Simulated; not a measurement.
# SF6: one candidate structure, part 3 of 4

Where does SF6 go from the start given, structure listed in a database for this formula (Im-3m, No. 229)?

DFT PBE, scalar-relativistic, plane waves, PAW. Earlier steps stand in the parts before.

### 5 Changing settings: xc revpbe, chi_scale 0.1, ecutwfc left out

input.yaml reads:

```yaml
crystal:
  lattice:
    - [-3.0572061264, 3.0572061264, 3.0572061264]
    - [3.0572061264, -3.0572061264, 3.0572061264]
    - [3.0572061264, 3.0572061264, -3.0572061264]
  atoms:
    - { symbol: S, position: [0.0, 0.0, 0.0] }
    - { symbol: F, position: [0.739252546, 0.739252546, 0.0] }
    - { symbol: F, position: [0.260747454, 0.260747454, 0.0] }
    - { symbol: F, position: [0.0, 0.260747454, 0.260747454] }
    - { symbol: F, position: [0.0, 0.739252546, 0.739252546] }
    - { symbol: F, position: [0.739252546, 0.0, 0.739252546] }
    - { symbol: F, position: [0.260747454, 0.0, 0.260747454] }
kpoints:
  mp_grid: { grid: [6, 6, 6] }
hamiltonian:
  xc: revpbe
scf:
  occupations: { method: gaussian, width: 0.02 }
  initial_density: { chi_scale: 0.1 }
output:
  forces: true
  eigenvalues: true
  stress: true
relax:
  adjacent_minimum: "off"
  f_tol: 0.01
  max_steps: 80
  cell: { stress_tol: 0.05 }
```

Started as:

```
dft run input.yaml --threads 1 --pin off --max-ram 2560MiB --backend cpu --events-out ev --progress --plain --runs-dir out
```

Standard output:

```text
Warning: RAYON_NUM_THREADS=1 ignored (pool sized by the plan → 1); use --threads N
Engine: dft, x86_64-unknown-linux-gnu
Pseudopotentials: kind: paw
Pseudopotential: S, paw, valence charge 6, recommended cutoff 420 eV (normal), S.paw
Pseudopotential: F, paw, valence charge 7, recommended cutoff 420 eV (normal), F.paw
Functional definition: revPBE
  parameter kappa = 1.245
  parameter beta = 0.06672455060314922
  exchange = pbe_x(kappa = kappa, mu = beta*pi^2/3)
  correlation = pbe_c(beta = beta)
Crystal: 7 atoms, lattice volume = 114.297 Å³
Basis set: ecut = 420 eV, 2243 PW (Γ), exchange–correlation on 72×72×72 points (8 copies of the dense FFT grid, shifted against one another)
Bands: 31, of which v1, the nominal top of the filled ones, is band 24 counted from 1 (23 counted from 0)
Symmetry: 48 space group operations
Space group: Im-3m (ITA 229), of the structure as read, at distance tolerance 4.9e-5 Å
k-points: 16 of 216
Non-local potential: S, projectors of the file, l = 0: 2, l = 1: 2, l = 2: 2
Non-local potential: F, projectors of the file, l = 0: 2, l = 1: 2, l = 2: 1
PAW form: soft (Blöchl's): semilocal exchange-correlation on the pseudo side does not see the compensation charge
PAW frozen core: S, regenerated for the run's functional, and the local potential with it (the file was generated under x = pbe(κ = 0.804, μ = 0.2195149727645171), c = pbe(β = 0.06672455060314922))
PAW frozen core: F, regenerated for the run's functional, and the local potential with it (the file was generated under x = pbe(κ = 0.804, μ = 0.2195149727645171), c = pbe(β = 0.06672455060314922))
PAW one-centre angular grid: S, 110 points (default); XC on 64 Gauss nodes
PAW one-centre angular grid: F, 110 points (default); XC on 64 Gauss nodes
Initial density: superposition of atomic densities (chi_scale 0.1, normalization cell, long waves kept (reshape's long-wave potential 0.11 eV rms))
Initial wavefunctions: pseudopotential atomic-orbital guess
Functional: x = revpbe(κ = 1.245, μ = 0.2195149727645171), c = pbe(β = 0.06672455060314922)
SCF iter   1: F=—  HF=-5760.751476 eV  |F-HF|=—  |Δ(HF+E_count)|=         —  Δρ=8.69e-2  dr2=4.91e0  ethr=3.10e-3  ⟨swp⟩=5.9  Hψ=2272  notcnv=0
preconditioner: auto → Resta (q_TF=auto, 2.361 Å⁻¹)  ε∞=2.4  [insulator: Δε(μ)=7.312 eV  Ē_g=19.999 eV  σ=0.020 eV  W_gap=1.00  n_scr=18 (ndim 8)  ℏωp=24.1 eV  f_vac=0.380  D(μ)=0.00/eV (n_scr^D=0)  ε∞_Penn≈2.4]
SCF iter   2: F=—  HF=-5759.492687 eV  |F-HF|=—  |Δ(HF+E_count)|=    1.26e0  Δρ=4.11e-2  dr2=3.36e-1  ethr=3.10e-3  ⟨swp⟩=3.6  Hψ=1390  notcnv=0  defer=34
SCF iter   3: F=—  HF=-5759.470392 eV  |F-HF|=—  |Δ(HF+E_count)|=   2.23e-2  Δρ=1.92e-2  dr2=8.19e-2  ethr=7.01e-4  ⟨swp⟩=3.0  Hψ=876  notcnv=0  defer=34
SCF iter   4: F=—  HF=-5759.474055 eV  |F-HF|=—  |Δ(HF+E_count)|=   3.66e-3  Δρ=1.02e-3  dr2=4.65e-4  ethr=1.71e-4  ⟨swp⟩=3.4  Hψ=878  notcnv=0  defer=34
SCF iter   5: F=—  HF=-5759.474445 eV  |F-HF|=—  |Δ(HF+E_count)|=   3.90e-4  Δρ=3.18e-4  dr2=5.55e-5  ethr=9.69e-7  ⟨swp⟩=2.3  Hψ=887  notcnv=0  defer=34
SCF iter   6: F=—  HF=-5759.474331 eV  |F-HF|=—  |Δ(HF+E_count)|=   1.14e-4  Δρ=2.36e-5  dr2=4.43e-7  ethr=1.16e-7  ⟨swp⟩=2.1  Hψ=847  notcnv=0  defer=34
SCF iter   7: F=-5759.474332 eV  HF=-5759.474332 eV  |F-HF|=3.14e-10  |Δ(HF+E_count)|=   8.27e-7  Δρ=3.24e-6  dr2=6.85e-9  ethr=2.08e-10  ⟨swp⟩=10.7  Hψ=2594  notcnv=0
SCF 1 converged in 7 iterations: F = -5759.474332 eV  dr2 = 6.85e-9
relax step   1: F+E_penalty+E_count = -5759.47433195 eV  Δ(F+E_penalty+E_count) = +0.000e0 eV  max|allowed force component| = 2.197e-1 eV/Å  Δτ_max = 0.0000 Å  P = +1.861 GPa  Ω = 114.297 Å³  (7 SCF iters, dr2 threshold 1.00e-7 eV, accepted)
Crystal: 7 atoms, lattice volume = 122.525 Å³
Basis set: ecut = 420 eV, 2347 PW (Γ), exchange–correlation on 72×72×72 points (8 copies of the dense FFT grid, shifted against one another)
Initial density: handed on by an earlier stage of this run
Initial wavefunctions: those handed on with the density
iter 1 solved again at ethr=1.40e-4 eV; its pass at ethr=3.10e-3 eV (dr2=6.71e-2 eV) is discarded
SCF iter   1: F=—  HF=-5759.472488 eV  |F-HF|=—  |Δ(HF+E_count)|=         —  Δρ=1.73e-2  dr2=6.70e-2  ethr=1.40e-4  ⟨swp⟩=2.1  Hψ=2583  notcnv=0
preconditioner: auto → Resta (q_TF=auto, 2.334 Å⁻¹)  ε∞=2.5  [insulator: Δε(μ)=6.059 eV  Ē_g=18.933 eV  σ=0.020 eV  W_gap=1.00  n_scr=18 (ndim 8)  ℏωp=23.2 eV  f_vac=0.450  D(μ)=0.00/eV (n_scr^D=0)  ε∞_Penn≈2.5]
SCF iter   2: F=—  HF=-5759.464473 eV  |F-HF|=—  |Δ(HF+E_count)|=   8.01e-3  Δρ=7.90e-3  dr2=9.34e-3  ethr=1.40e-4  ⟨swp⟩=3.0  Hψ=883  notcnv=0
SCF iter   3: F=—  HF=-5759.466585 eV  |F-HF|=—  |Δ(HF+E_count)|=   2.11e-3  Δρ=1.89e-3  dr2=1.10e-3  ethr=1.94e-5  ⟨swp⟩=2.1  Hψ=820  notcnv=0
SCF iter   4: F=—  HF=-5759.466742 eV  |F-HF|=—  |Δ(HF+E_count)|=   1.57e-4  Δρ=4.22e-4  dr2=6.15e-5  ethr=2.29e-6  ⟨swp⟩=2.1  Hψ=867  notcnv=0
SCF iter   5: F=—  HF=-5759.466626 eV  |F-HF|=—  |Δ(HF+E_count)|=   1.16e-4  Δρ=4.50e-5  dr2=1.20e-6  ethr=1.28e-7  ⟨swp⟩=2.8  Hψ=852  notcnv=0
SCF iter   6: F=-5759.466627 eV  HF=-5759.466627 eV  |F-HF|=7.00e-8  |Δ(HF+E_count)|=   1.18e-6  Δρ=7.11e-6  dr2=4.14e-8  ethr=1.46e-9  ⟨swp⟩=6.5  Hψ=2286  notcnv=0
SCF 2 converged in 6 iterations: F = -5759.466627 eV  dr2 = 4.14e-8
relax step   2: F+E_penalty+E_count = -5759.46662748 eV  Δ(F+E_penalty+E_count) = +7.704e-3 eV  max|allowed force component| = 1.938e-1 eV/Å  Δτ_max = 0.0350 Å  P = +0.610 GPa  Ω = 122.525 Å³  energy of the carried Pulay correction = -2.763e-2 eV  (6 SCF iters, dr2 threshold 7.00e-7 eV, accepted)
Crystal: 7 atoms, lattice volume = 121.070 Å³
iter 1 solved again at ethr=6.24e-6 eV; its pass at ethr=3.10e-3 eV (dr2=3.00e-3 eV) is discarded
SCF iter   1: F=—  HF=-5759.474257 eV  |F-HF|=—  |Δ(HF+E_count)|=         —  Δρ=3.94e-3  dr2=3.00e-3  ethr=6.24e-6  ⟨swp⟩=2.8  Hψ=2393  notcnv=0
preconditioner: auto → Resta (q_TF=auto, 2.338 Å⁻¹)  ε∞=2.5  [insulator: Δε(μ)=6.088 eV  Ē_g=18.998 eV  σ=0.020 eV  W_gap=1.00  n_scr=18 (ndim 8)  ℏωp=23.4 eV  f_vac=0.436  D(μ)=0.00/eV (n_scr^D=0)  ε∞_Penn≈2.5]
SCF iter   2: F=—  HF=-5759.474076 eV  |F-HF|=—  |Δ(HF+E_count)|=   1.81e-4  Δρ=1.80e-3  dr2=4.46e-4  ethr=6.24e-6  ⟨swp⟩=2.0  Hψ=761  notcnv=0
SCF iter   3: F=—  HF=-5759.474067 eV  |F-HF|=—  |Δ(HF+E_count)|=   9.01e-6  Δρ=3.33e-4  dr2=3.45e-5  ethr=9.29e-7  ⟨swp⟩=2.8  Hψ=891  notcnv=0
SCF iter   4: F=—  HF=-5759.474071 eV  |F-HF|=—  |Δ(HF+E_count)|=   4.42e-6  Δρ=9.39e-5  dr2=2.74e-6  ethr=7.20e-8  ⟨swp⟩=2.1  Hψ=743  notcnv=0
SCF iter   5: F=-5759.474072 eV  HF=-5759.474072 eV  |F-HF|=3.93e-8  |Δ(HF+E_count)|=   9.05e-7  Δρ=1.23e-5  dr2=8.50e-8  ethr=1.46e-9  ⟨swp⟩=5.9  Hψ=2125  notcnv=0
SCF 3 converged in 5 iterations: F = -5759.474072 eV  dr2 = 8.50e-8
relax step   3: F+E_penalty+E_count = -5759.47407234 eV  Δ(F+E_penalty+E_count) = -7.445e-3 eV  max|allowed force component| = 1.232e-1 eV/Å  Δτ_max = 0.0081 Å  P = +0.530 GPa  Ω = 121.070 Å³  energy of the carried Pulay correction = -2.288e-2 eV  (5 SCF iters, dr2 threshold 7.00e-7 eV, accepted)
[... from here on, the SCF cycles and remarks between the steps are left out ...]
relax step   4: F+E_penalty+E_count = -5759.47520568 eV  Δ(F+E_penalty+E_count) = -1.133e-3 eV  max|allowed force component| = 1.103e-2 eV/Å  Δτ_max = 0.0030 Å  P = +0.059 GPa  Ω = 121.130 Å³  energy of the carried Pulay correction = -2.308e-2 eV  (4 SCF iters, dr2 threshold 7.00e-7 eV, accepted)
relax step   5: F+E_penalty+E_count = -5759.47488460 eV  Δ(F+E_penalty+E_count) = +3.211e-4 eV  max|allowed force component| = 8.377e-4 eV/Å  Δτ_max = 0.0001 Å  P = -0.001 GPa  Ω = 121.232 Å³  energy of the carried Pulay correction = -2.341e-2 eV  (4 SCF iters, dr2 threshold 8.60e-9 eV, accepted)
relax step   6: F+E_penalty+E_count = -5759.50974914 eV  Δ(F+E_penalty+E_count) = -3.486e-2 eV  max|allowed force component| = 4.523e-3 eV/Å  Δτ_max = 0.0000 Å  P = +0.579 GPa  Ω = 121.232 Å³  stress off target by 5.79e-1 GPa  SCF on the basis re-selected at this cell (its energy is not comparable with the rows above)  (6 SCF iters)
relax step   7: F+E_penalty+E_count = -5759.50698515 eV  Δ(F+E_penalty+E_count) = +2.764e-3 eV  max|allowed force component| = 1.112e-2 eV/Å  Δτ_max = 0.0145 Å  P = +0.400 GPa  Ω = 124.679 Å³  energy of the carried Pulay correction = -1.260e-2 eV  (5 SCF iters, dr2 threshold 7.00e-7 eV, accepted)
relax step   8: F+E_penalty+E_count = -5759.48175569 eV  Δ(F+E_penalty+E_count) = +2.523e-2 eV  max|allowed force component| = 1.557e-2 eV/Å  Δτ_max = 0.0256 Å  P = +0.026 GPa  Ω = 131.091 Å³  energy of the carried Pulay correction = -4.432e-2 eV  (6 SCF iters, dr2 threshold 3.99e-7 eV, accepted)
relax step   9: F+E_penalty+E_count = -5759.48580386 eV  Δ(F+E_penalty+E_count) = -4.048e-3 eV  max|allowed force component| = 1.952e-2 eV/Å  Δτ_max = 0.0037 Å  P = -0.067 GPa  Ω = 130.401 Å³  energy of the carried Pulay correction = -4.031e-2 eV  (6 SCF iters, dr2 threshold 1.52e-8 eV, accepted)
relax step  10: F+E_penalty+E_count = -5759.48512823 eV  Δ(F+E_penalty+E_count) = +6.756e-4 eV  max|allowed force component| = 7.173e-4 eV/Å  Δτ_max = 0.0011 Å  P = +0.004 GPa  Ω = 130.526 Å³  energy of the carried Pulay correction = -4.102e-2 eV  (4 SCF iters, dr2 threshold 2.38e-8 eV, accepted)
relax step  11: F+E_penalty+E_count = -5759.53373313 eV  Δ(F+E_penalty+E_count) = -4.860e-2 eV  max|allowed force component| = 5.006e-3 eV/Å  Δτ_max = 0.0000 Å  P = +0.302 GPa  Ω = 130.526 Å³  stress off target by 3.02e-1 GPa  SCF on the basis re-selected at this cell (its energy is not comparable with the rows above)  (7 SCF iters)
relax step  12: F+E_penalty+E_count = -5759.52219682 eV  Δ(F+E_penalty+E_count) = +1.154e-2 eV  max|allowed force component| = 2.327e-3 eV/Å  Δτ_max = 0.0186 Å  P = +0.127 GPa  Ω = 135.471 Å³  energy of the carried Pulay correction = -1.771e-2 eV  (6 SCF iters, dr2 threshold 2.29e-7 eV, accepted)
relax step  13: F+E_penalty+E_count = -5759.50360397 eV  Δ(F+E_penalty+E_count) = +1.859e-2 eV  max|allowed force component| = 8.036e-3 eV/Å  Δτ_max = 0.0146 Å  P = -0.044 GPa  Ω = 139.577 Å³  energy of the carried Pulay correction = -3.763e-2 eV  (6 SCF iters, dr2 threshold 4.05e-8 eV, accepted)
relax step  14: F+E_penalty+E_count = -5759.54483845 eV  Δ(F+E_penalty+E_count) = -4.123e-2 eV  max|allowed force component| = 4.351e-3 eV/Å  Δτ_max = 0.0000 Å  P = +0.120 GPa  Ω = 139.577 Å³  stress off target by 1.20e-1 GPa  SCF on the basis re-selected at this cell (its energy is not comparable with the rows above)  (7 SCF iters)
relax step  15: F+E_penalty+E_count = -5759.53264370 eV  Δ(F+E_penalty+E_count) = +1.219e-2 eV  max|allowed force component| = 1.113e-2 eV/Å  Δτ_max = 0.0158 Å  P = +0.073 GPa  Ω = 143.968 Å³  energy of the carried Pulay correction = -1.452e-2 eV  (6 SCF iters, dr2 threshold 3.62e-8 eV, accepted)
relax step  16: F+E_penalty+E_count = -5759.52683557 eV  Δ(F+E_penalty+E_count) = +5.808e-3 eV  max|allowed force component| = 1.182e-3 eV/Å  Δτ_max = 0.0048 Å  P = +0.003 GPa  Ω = 145.469 Å³  energy of the carried Pulay correction = -2.049e-2 eV  (6 SCF iters, dr2 threshold 1.35e-8 eV, accepted)
relax step  17: F+E_penalty+E_count = -5759.54888718 eV  Δ(F+E_penalty+E_count) = -2.205e-2 eV  max|allowed force component| = 3.287e-3 eV/Å  Δτ_max = 0.0000 Å  P = +0.092 GPa  Ω = 145.469 Å³  stress off target by 9.17e-2 GPa  SCF on the basis re-selected at this cell (its energy is not comparable with the rows above)  (7 SCF iters)
relax step  18: F+E_penalty+E_count = -5759.53933908 eV  Δ(F+E_penalty+E_count) = +9.548e-3 eV  max|allowed force component| = 5.888e-3 eV/Å  Δτ_max = 0.0115 Å  P = +0.036 GPa  Ω = 148.918 Å³  energy of the carried Pulay correction = -1.058e-2 eV  (6 SCF iters, dr2 threshold 2.10e-8 eV, accepted)
relax step  19: F+E_penalty+E_count = -5759.53645685 eV  Δ(F+E_penalty+E_count) = +2.882e-3 eV  max|allowed force component| = 6.594e-4 eV/Å  Δτ_max = 0.0026 Å  P = +0.002 GPa  Ω = 149.755 Å³  energy of the carried Pulay correction = -1.350e-2 eV  (7 SCF iters, accepted)
relax step  20: F+E_penalty+E_count = -5759.55026796 eV  Δ(F+E_penalty+E_count) = -1.381e-2 eV  max|allowed force component| = 2.004e-3 eV/Å  Δτ_max = 0.0000 Å  P = +0.057 GPa  Ω = 149.755 Å³  stress off target by 5.69e-2 GPa  SCF on the basis re-selected at this cell (its energy is not comparable with the rows above)  (7 SCF iters)
relax step  21: F+E_penalty+E_count = -5759.54586977 eV  Δ(F+E_penalty+E_count) = +4.398e-3 eV  max|allowed force component| = 4.870e-4 eV/Å  Δτ_max = 0.0053 Å  P = +0.021 GPa  Ω = 151.431 Å³  energy of the carried Pulay correction = -4.781e-3 eV  (6 SCF iters, dr2 threshold 8.09e-9 eV, accepted)
relax step  22: F+E_penalty+E_count = -5759.54140359 eV  Δ(F+E_penalty+E_count) = +4.466e-3 eV  max|allowed force component| = 7.056e-4 eV/Å  Δτ_max = 0.0047 Å  P = +0.001 GPa  Ω = 152.888 Å³  energy of the carried Pulay correction = -9.347e-3 eV  (7 SCF iters, accepted)
iter 1 solved again at ethr=7.75e-7 eV; its pass at ethr=3.10e-3 eV (dr2=3.72e-4 eV) is discarded
SCF iter   1: F=—  HF=-5759.547985 eV  |F-HF|=—  |Δ(HF+E_count)|=         —  Δρ=2.70e-4  dr2=1.05e-5  ethr=7.75e-7  ⟨swp⟩=3.1  Hψ=3560  notcnv=0
preconditioner: auto → Resta (q_TF=auto, 2.249 Å⁻¹)  ε∞=2.3  [insulator: Δε(μ)=6.071 eV  Ē_g=18.397 eV  σ=0.020 eV  W_gap=1.00  n_scr=18 (ndim 8)  ℏωp=20.8 eV  f_vac=0.528  D(μ)=0.00/eV (n_scr^D=0)  ε∞_Penn≈2.3]
SCF iter   2: F=—  HF=-5759.550105 eV  |F-HF|=—  |Δ(HF+E_count)|=   2.12e-3  Δρ=1.25e-4  dr2=1.89e-6  ethr=2.18e-8  ⟨swp⟩=2.8  Hψ=1082  notcnv=0
SCF iter   3: F=—  HF=-5759.551735 eV  |F-HF|=—  |Δ(HF+E_count)|=   1.63e-3  Δρ=2.26e-5  dr2=1.46e-7  ethr=3.95e-9  ⟨swp⟩=2.7  Hψ=1029  notcnv=0
SCF iter   4: F=—  HF=-5759.551806 eV  |F-HF|=—  |Δ(HF+E_count)|=   7.06e-5  Δρ=4.98e-6  dr2=1.16e-8  ethr=3.04e-10  ⟨swp⟩=2.0  Hψ=846  notcnv=0
SCF iter   5: F=—  HF=-5759.551808 eV  |F-HF|=—  |Δ(HF+E_count)|=   2.11e-6  Δρ=1.67e-6  dr2=2.14e-9  ethr=2.42e-11  ⟨swp⟩=2.0  Hψ=880  notcnv=0
SCF iter   6: F=—  HF=-5759.551808 eV  |F-HF|=—  |Δ(HF+E_count)|=   4.49e-9  Δρ=2.72e-7  dr2=7.06e-11  ethr=4.46e-12  ⟨swp⟩=2.0  Hψ=769  notcnv=0
SCF iter   7: F=-5759.551808 eV  HF=-5759.551808 eV  |F-HF|=3.27e-11  |Δ(HF+E_count)|=   7.89e-9  Δρ=3.68e-8  dr2=3.50e-12  ethr=1.00e-12  ⟨swp⟩=4.9  Hψ=1613  notcnv=0
SCF 23 converged in 7 iterations: F = -5759.551808 eV  dr2 = 3.50e-12
relax step  23: F+E_penalty+E_count = -5759.55180821 eV  Δ(F+E_penalty+E_count) = -1.040e-2 eV  max|allowed force component| = 1.773e-3 eV/Å  Δτ_max = 0.0000 Å  P = +0.043 GPa  Ω = 152.888 Å³  stress off target by 4.28e-2 GPa  SCF on the basis re-selected at this cell (its energy is not comparable with the rows above)  (7 SCF iters)
basis re-selected at this cell: Δ(F+E_penalty+E_count) = -1.040e-2 eV, ΔP = +0.042 GPa vs the last step (what re-selecting the basis moved, of the pressure what is left beyond the Pulay correction that the steps carried, after the strain that the cell walked since its last selection, with what the two solves' SCF thresholds leave and, on support functions, any second-order correction that the steps lacked; it is no measure of the basis error at this ecutwfc). This SCF's stress stands 4.28e-2 GPa from its target on what of the cell is left free (relax.cell.stress_tol is 5.00e-2 GPa) and its largest allowed force component is 1.77e-3 eV/Å (relax.f_tol is 1.00e-2 eV/Å): within both
SCF converged after 7 iterations
Free energy (F): -5759.551808 eV
Harris-Foulkes:  -5759.551808 eV  (|F-HF|=3.27e-11)
Internal energy: -5759.551808 eV  (E = F + TS)
E sigma→0 (E₀):  -5759.551808 eV
Fermi energy:    -1.913675 eV
--- Per-component energies (eV) ---
  E_band       = -605.294298
  E_kinetic    = 1354.882342
  E_local      = -6425.015591  (includes V_loc(G=0)·N_el)
  E_nonlocal   = 459.166046
  E_hartree    = 2551.807171
  E_xc         = -576.470417
  E_vxc        = -700.262750  (∫ρ·V_xc dr)
  E_paw        = -1811.236670  (= ΣΔE_a)
  E_vpaw       = -397.691191  (= ΣTr[D̂ρ^β])
  E_aug_tail   = 0.012562  (compensation charges beyond the density's cutoff)
  E_ewald      = -1312.569778
  E_core_change = -0.127474  (= ΣΔE_core)
  E_smearing   = -0.000000  (= −TS)
  E_closure    = -0.000000  (closes the sum)
  Σ components = -5759.551808   (vs F -5759.551808, Δ=0.00e0)
--- Forces (eV/Å), atoms counted from 1 ---
  atom   1  S     -0.00000000     0.00000000    -0.00000000
  atom   2  F     -0.00000000    -0.00000000    -0.00177281
  atom   3  F      0.00000000    -0.00000000     0.00177281
  atom   4  F      0.00177281    -0.00000000     0.00000000
  atom   5  F     -0.00177281     0.00000000     0.00000000
  atom   6  F     -0.00000000    -0.00177281    -0.00000000
  atom   7  F      0.00000000     0.00177281    -0.00000000
  max |Σ_I F_I| component: 1.51e-18 eV/Å
--- Stress (GPa, compression-positive) ---
        0.042834      -0.000000       0.000000
        0.000000       0.042834      -0.000000
       -0.000000       0.000000       0.042834
  P = ⅓ Tr σ = 0.0428 GPa (0.428 kbar)
--- Band table (eV; the first three rows and the last of 16) ---
  k-point 0: bands = ["-29.8763", "-26.9272", "-26.9272", "-26.9272", "-25.7564", "-25.7564", "-15.3969", "-11.1932", "-11.1932", "-11.1932", "-8.1816", "-8.1816", "-8.1816", "-7.8964", "-7.8964", "-6.0767", "-6.0767", "-6.0767", "-6.0093", "-6.0093", "-6.0093", "-4.9547", "-4.9547", "-4.9547", "1.1273", "4.6946", "6.4492", "6.4492", "6.4492", "9.4369", "9.4369"]
  k-point 1: bands = ["-29.8755", "-26.9290", "-26.9280", "-26.9273", "-25.7563", "-25.7552", "-15.3868", "-11.2083", "-11.2067", "-11.1924", "-8.1882", "-8.1805", "-8.1687", "-7.8906", "-7.8704", "-6.1139", "-6.0873", "-6.0812", "-6.0016", "-5.9952", "-5.9934", "-4.9608", "-4.9584", "-4.9584", "1.2315", "4.7795", "6.3321", "6.4106", "6.4559", "8.3474", "8.8243"]
  k-point 2: bands = ["-29.8739", "-26.9325", "-26.9297", "-26.9276", "-25.7561", "-25.7529", "-15.3666", "-11.2389", "-11.2335", "-11.1910", "-8.2020", "-8.1792", "-8.1429", "-7.8784", "-7.8187", "-6.1880", "-6.1091", "-6.0909", "-5.9862", "-5.9669", "-5.9617", "-4.9741", "-4.9669", "-4.9664", "1.4471", "5.0185", "6.1013", "6.2955", "6.4687", "7.2846", "8.3500"]
  k-point 15: bands = ["-29.8727", "-26.9282", "-26.9282", "-26.9282", "-25.7599", "-25.7599", "-15.3679", "-11.1893", "-11.1893", "-11.1893", "-8.1430", "-8.1430", "-8.1430", "-7.9315", "-7.9315", "-6.1990", "-6.1990", "-6.1990", "-5.9351", "-5.9351", "-5.9351", "-4.9674", "-4.9674", "-4.9674", "1.4889", "6.4521", "6.4521", "6.4521", "6.9322", "6.9322", "7.3058"]
--- Relaxed structure (17 steps of the walk, 17 accepted, 6 SCFs on fresh bases) ---
  F+E_penalty+E_count = -5759.55180821 eV   max|allowed force component| = 1.773e-3 eV/Å   (the final SCF, on the basis selected at the relaxed cell)
  cell:  # Å, volume = 152.8880 Å³
    - [-3.3685094264112845, 3.3685094264112845, 3.3685094264112845]
    - [3.3685094264112845, -3.3685094264112845, 3.3685094264112845]
    - [3.3685094264112845, 3.3685094264112845, -3.3685094264112845]
  atoms:
    - { symbol: S, position: [1.4185529240217786e-19, 2.4318050126087655e-19, 4.458309189782735e-19] }
    - { symbol: F, position: [0.7620756043015311, 0.7620756043015311, 4.458309189782735e-19] }
    - { symbol: F, position: [0.23792439569846874, 0.23792439569846874, 4.4583091897827345e-19] }
    - { symbol: F, position: [1.4185529240217817e-19, 0.23792439569846874, 0.23792439569846874] }
    - { symbol: F, position: [1.418552924021778e-19, 0.7620756043015311, 0.7620756043015311] }
    - { symbol: F, position: [0.7620756043015311, 2.4318050126087636e-19, 0.7620756043015311] }
    - { symbol: F, position: [0.23792439569846874, 2.431805012608762e-19, 0.23792439569846874] }
```

Wall time 1.9 min (1 thread of Intel Xeon Platinum 8259CL at 2.50GHz (Skylake/Cascade Lake), shared host); peak memory 0.43 GiB.

```csv
run,ending,energy change,pressure (GPa),gap (eV),force (eV/Å),cycles,time
step 4,converged,-,0.0,6.05,0.00,-,50 s
variant,converged,not comparable,0.0,6.08,0.00,-,1.9 min
```

After a change of functional the difference of the totals has no physical meaning; the gap on the mesh goes from 6.05 to 6.08 eV and the final volume goes from 123.02 to 152.89 Å³. Cost: 1.9 min against 50 s.

(Part 3 of 4 ends here.)
